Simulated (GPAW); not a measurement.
Zr3S2:

```
CELL_PARAMETERS angstrom
2.90254 1.67578 3.48777
-2.90254 1.67578 3.48777
0.00000 -3.35156 3.48777
ATOMIC_POSITIONS crystal
Zr 0.83873 0.50000 0.16127
Zr 0.50000 0.16127 0.83873
Zr 0.16127 0.83873 0.50000
S 0.66502 0.66502 0.66502
S 0.33498 0.33498 0.33498
```

The cell comes from a database or a generator and needn't be the stable form of this composition.

| Quantity | Value |
| --- | --- |
| Program | GPAW 26.7.0 |
| Task | relaxation of cell and atoms |
| Functional | PBEsol |
| Dispersion | D3 |
| Potentials or basis | PAW data sets generated in the run's folder for this functional |
| Cutoff | 600 eV |
| Basis | pw |
| k mesh | 4 × 4 × 4 |
| Occupations | fermi-dirac, width 0.05 eV |
| Spin | no spin polarisation |

At the start: pressure -7.9 GPa; volume 20.36 Å³/atom.

Q: Where does the relaxation end?

A: Over 12 steps the energy falls by 32.2 meV/atom and the volume is 19.07 Å³/atom (-6.3 %); space group R32 (No. 155, to 0.05 Å).

The path:
| step | energy change (eV) | largest force (eV/Å) | pressure (GPa) | volume (Å³) |
| --- | --- | --- | --- | --- |
| 1 | 0.0000 | 0.1271 | -7.86 | 101.79 |
| 2 | -0.0400 | 0.0856 | -6.92 | 100.92 |
| 3 | -0.1551 | 0.2036 | 0.45 | 95.26 |
| 4 | -0.1575 | 0.1400 | -0.16 | 95.63 |
| 5 | -0.1588 | 0.0761 | -0.30 | 95.69 |
| 6 | -0.1597 | 0.0702 | -0.18 | 95.55 |
| 7 | -0.1600 | 0.0745 | -0.05 | 95.43 |
| 8 | -0.1603 | 0.0588 | 0.12 | 95.29 |
| 9 | -0.1606 | 0.0260 | 0.17 | 95.22 |
| 10 | -0.1608 | 0.0082 | 0.09 | 95.26 |
| 11 | -0.1609 | 0.0119 | 0.01 | 95.31 |
| 12 | -0.1609 | 0.0130 | -0.03 | 95.34 |

Final structure:
```cif
data_structure
_symmetry_space_group_name_H-M 'P 1'
_symmetry_Int_Tables_number 1
_cell_length_a 4.7354
_cell_length_b 4.7354
_cell_length_c 4.7354
_cell_angle_alpha 73.612
_cell_angle_beta 73.612
_cell_angle_gamma 73.612
_cell_volume 95.34
loop_
_atom_site_label
_atom_site_type_symbol
_atom_site_fract_x
_atom_site_fract_y
_atom_site_fract_z
_atom_site_occupancy
Zr1 Zr 0.83994 0.50000 0.16006 1
Zr2 Zr 0.50000 0.16006 0.83994 1
Zr3 Zr 0.16006 0.83994 0.50000 1
S1 S 0.66430 0.66430 0.66430 1
S2 S 0.33570 0.33570 0.33570 1
```

Caveat: the real-space grid changes only in steps as the cell moves; pairwise dispersion overbinds metals, which lowers pressure and volume.

Time and hardware: the PBEsol+D3 cell relaxation behind this (5 atoms in its input) needed 3.3 min of wall time on one thread of Intel Xeon 6975P-C (Granite Rapids). The host was shared with other jobs.
